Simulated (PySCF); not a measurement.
# B2PLYP/cc-pVTZ run of CSe (SMILES [C][Se])

Aim: the energy change on altering one bond length of CSe at B2PLYP/cc-pVTZ, from 2 runs. Input form: a Python script.

The results are computed with PySCF 2.14.0.

4 further runs of the same task are left out: 4 set aside as unsound or not needed. Runs told in other sessions of the task aren't counted.

## 1. The structure to begin with

CSe has 2 atoms, charge 0, and is taken as a singlet. As SMILES, `[C][Se]`. Geometry: a GFN2-xTB relaxation, a rough one for these elements and not checked as a minimum.

Bond lengths: C1–Se2 1.654 Å.

## 2. A single-point energy at B2PLYP/cc-pVTZ

File input.py:

```python
from pyscf import gto, dft, mp

mol = gto.M(
    atom='''
C      0.000000     0.000000     0.000000
Se     0.000000     0.000000     3.126098
''',
    unit='bohr',
    verbose=4,
    basis='cc-pvtz',
    max_memory=1860,
    spin=0,
)

mf = dft.RKS(mol, xc='0.53*HF + 0.47*B88, 0.73*LYP')
mf.grids.level = 5
mf.conv_tol = 1e-10
mf.kernel()
if not mf.converged:
    mf = mf.newton().run(mf.mo_coeff, mf.mo_occ)

pt = mp.MP2(mf, frozen=10).run()
etot = mf.e_tot + 0.27 * pt.e_corr
print('PT2 part  %.8f' % (0.27 * pt.e_corr))
print('E = %.10f Eh' % etot)
```

Launch:

```bash
$ OMP_NUM_THREADS=1 python input.py
```

Log:

```text
<dir> SyntaxWarning: invalid escape sequence '\W'
  S = {(paw_set(r)[0], bool(re.search(r"spin_orbit\W+true|paw_fr", str((r.get("files") or {}).get("input") or "")) or re.search("(?i)spin.orbit\W+(value\W+)?(true|yes)|value\W+spin-orbit", json.dumps(r.get("inputs"), default=str)))) for r in records}

PySCF version 2.14.0

[INPUT] num. atoms = 2
[INPUT] num. electrons = 40
[INPUT] charge = 0
[INPUT] spin (= nelec alpha-beta = 2S) = 0
[INPUT] symmetry False subgroup None
[INPUT] Mole.unit = bohr
[INPUT] Symbol           X                Y                Z      unit          X                Y                Z       unit  Magmom
[INPUT]  1 C      0.000000000000   0.000000000000   0.000000000000 AA    0.000000000000   0.000000000000   0.000000000000 Bohr   0.0
[INPUT]  2 Se     0.000000000000   0.000000000000   1.654259820703 AA    0.000000000000   0.000000000000   3.126098000000 Bohr   0.0

nuclear repulsion = 65.2570712754367
number of shells = 19
number of NR pGTOs = 153
number of NR cGTOs = 73
basis = cc-pvtz
ecp = {}

******** <class 'pyscf.dft.rks.RKS'> ********
method = RKS
initial guess = minao
damping factor = 0
level_shift factor = 0
DIIS = <class 'pyscf.scf.diis.CDIIS'>
diis_start_cycle = 1
diis_space = 8
diis_damp = 0
SCF conv_tol = 1e-10
SCF conv_tol_grad = None
SCF max_cycles = 50
direct_scf = True
direct_scf_tol = 1e-13
XC library pyscf.dft.libxc version 7.0.0
    S. Lehtola, C. Steigemann, M. J.T. Oliveira, and M. A.L. Marques.,  SoftwareX 7, 1–5 (2018)
XC functionals = 0.53*HF + 0.47*B88, 0.73*LYP
    A. D. Becke.,  Phys. Rev. A 38, 3098 (1988)
    C. Lee, W. Yang, and R. G. Parr.,  Phys. Rev. B 37, 785 (1988)
    B. Miehlich, A. Savin, H. Stoll, and H. Preuss.,  Chem. Phys. Lett. 157, 200 (1989)
radial grids:
    Treutler-Ahlrichs [JCP 102, 346 (1995); DOI:10.1063/1.469408] (M4) radial grids

becke partition: Becke, JCP 88, 2547 (1988); DOI:10.1063/1.454033
pruning grids: <function nwchem_prune>
grids dens level: 5
symmetrized grids: False
atomic radii adjust function: <function treutler_atomic_radii_adjust>
small_rho_cutoff = 0
Set gradient conv threshold to 1e-05
Initial guess from minao.
tot grids = 87720
init E= -2438.30344049244
  HOMO = -0.279988080823306  LUMO = -0.0808334951726533  gap/eV = 5.41927
cycle= 1 E= -2439.06139545907  delta_E= -0.758  |g|= 0.195  |ddm|= 1.51
  HOMO = -0.388688776998612  LUMO = -0.0617380686593421  gap/eV = 8.89678
cycle= 2 E= -2439.05550151646  delta_E= 0.00589  |g|= 0.228  |ddm|= 0.262
  HOMO = -0.355682250426288  LUMO = -0.0366690713686843  gap/eV = 8.68079
cycle= 3 E= -2439.06910092094  delta_E= -0.0136  |g|= 0.0852  |ddm|= 0.18
  HOMO = -0.360735490297203  LUMO = -0.0370582831136531  gap/eV = 8.80771
cycle= 4 E= -2439.07090245855  delta_E= -0.0018  |g|= 0.00949  |ddm|= 0.0531
  HOMO = -0.362392295871254  LUMO = -0.0368500291504368  gap/eV = 8.85846
cycle= 5 E= -2439.07094658805  delta_E= -4.41e-05  |g|= 0.00174  |ddm|= 0.0162
  HOMO = -0.362755420199255  LUMO = -0.0370055781623459  gap/eV = 8.86410
cycle= 6 E= -2439.07094918786  delta_E= -2.6e-06  |g|= 0.000842  |ddm|= 0.00395
  HOMO = -0.362816400877263  LUMO = -0.0370061063971211  gap/eV = 8.86575
cycle= 7 E= -2439.07094946594  delta_E= -2.78e-07  |g|= 7.16e-05  |ddm|= 0.00112
  HOMO = -0.362832880427931  LUMO = -0.0370133970913834  gap/eV = 8.86600
cycle= 8 E= -2439.07094946811  delta_E= -2.18e-09  |g|= 1.04e-05  |ddm|= 9.88e-05
  HOMO = -0.362833234885917  LUMO = -0.0370145578382195  gap/eV = 8.86598
cycle= 9 E= -2439.07094946816  delta_E= -5.18e-11  |g|= 3.6e-06  |ddm|= 1.48e-05
  HOMO = -0.362833022679735  LUMO = -0.0370140506897996  gap/eV = 8.86599
Extra cycle  E= -2439.07094946816  delta_E= 2.27e-12  |g|= 4.34e-06  |ddm|= 5.64e-06
converged SCF energy = -2439.07094946816

******** <class 'pyscf.mp.mp2.RMP2'> ********
nocc = 10, nmo = 63
frozen orbitals 10
E(RMP2) = -2439.52584424386  E_corr = -0.454894775700004
E(SCS-RMP2) = -2439.50589168046  E_corr = -0.434942212302012
E_corr(same-spin) = -0.127997906005375
E_corr(oppo-spin) = -0.326896869694628
PT2 part  -0.12282159
E = -2439.1937710576 Eh
```

Run time: 6.6 s. Hardware: 1 thread of Arm Neoverse V1, shared host; peak memory 0.34 GiB.

## 3. The distorted shape

File geometry.xyz:

```xyz
2
CSe
C      0.000000     0.000000    -0.248140
Se     0.000000     0.000000     1.654260
```

File run.py:

```python
from pyscf import gto, dft, mp

mol = gto.M(
    atom='geometry.xyz',
    max_memory=1860,
    basis='cc-pvtz',
    verbose=3,
)

mf = dft.RKS(mol, xc='0.53*HF + 0.47*B88, 0.73*LYP')
mf.conv_tol = 1e-10
mf.grids.level = 5
mf.kernel()
if not mf.converged:
    mf = mf.newton().run(mf.mo_coeff, mf.mo_occ)

pt = mp.MP2(mf, frozen=10).run()
energy = mf.e_tot + 0.27 * pt.e_corr
print('PT2 part  %.8f' % (0.27 * pt.e_corr))
print(f'total energy: {energy:.8f} hartree')
```

Launch:

```bash
$ OMP_NUM_THREADS=1 python run.py
```

Log:

```text
<dir> SyntaxWarning: invalid escape sequence '\W'
  S = {(paw_set(r)[0], bool(re.search(r"spin_orbit\W+true|paw_fr", str((r.get("files") or {}).get("input") or "")) or re.search("(?i)spin.orbit\W+(value\W+)?(true|yes)|value\W+spin-orbit", json.dumps(r.get("inputs"), default=str)))) for r in records}
converged SCF energy = -2439.03728076265
E(RMP2) = -2439.53066276955  E_corr = -0.493382006898688
E(SCS-RMP2) = -2439.5084957192  E_corr = -0.471214956541515
PT2 part  -0.13321314
total energy: -2439.17049390 hartree
```

It took 6.9 s on 1 thread of Arm Neoverse V1, shared host; peak memory 0.34 GiB.

## 4. Summary of results

Level: B2PLYP/cc-pVTZ, 10 core orbitals frozen.

| quantity | value |
| --- | --- |
| first shape: total energy | -2439.19377 Eh |
| first shape: dipole moment (SCF part) | 2.07 D |
| first shape: HOMO energy (SCF part's orbitals) | -9.87 eV |
| first shape: LUMO energy (SCF part's orbitals) | -1.01 eV |
| first shape: HOMO–LUMO gap (SCF part's orbitals) | 8.87 eV |
| distorted shape: total energy | -2439.17049 Eh |
| distorted shape: dipole moment (SCF part) | 1.05 D |
| distorted shape: HOMO energy (SCF part's orbitals) | -9.31 eV |
| distorted shape: LUMO energy (SCF part's orbitals) | -1.93 eV |
| distorted shape: HOMO–LUMO gap (SCF part's orbitals) | 7.38 eV |
| energy change with the C1–Se2 bond stretched from 1.654 to 1.902 Å | 0.633 eV |

In words: With the C1–Se2 bond stretched from 1.654 to 1.902 Å the energy rises by 0.63 eV (61.1 kJ/mol). The first shape isn't relaxed at this level, so the change isn't measured from a minimum.
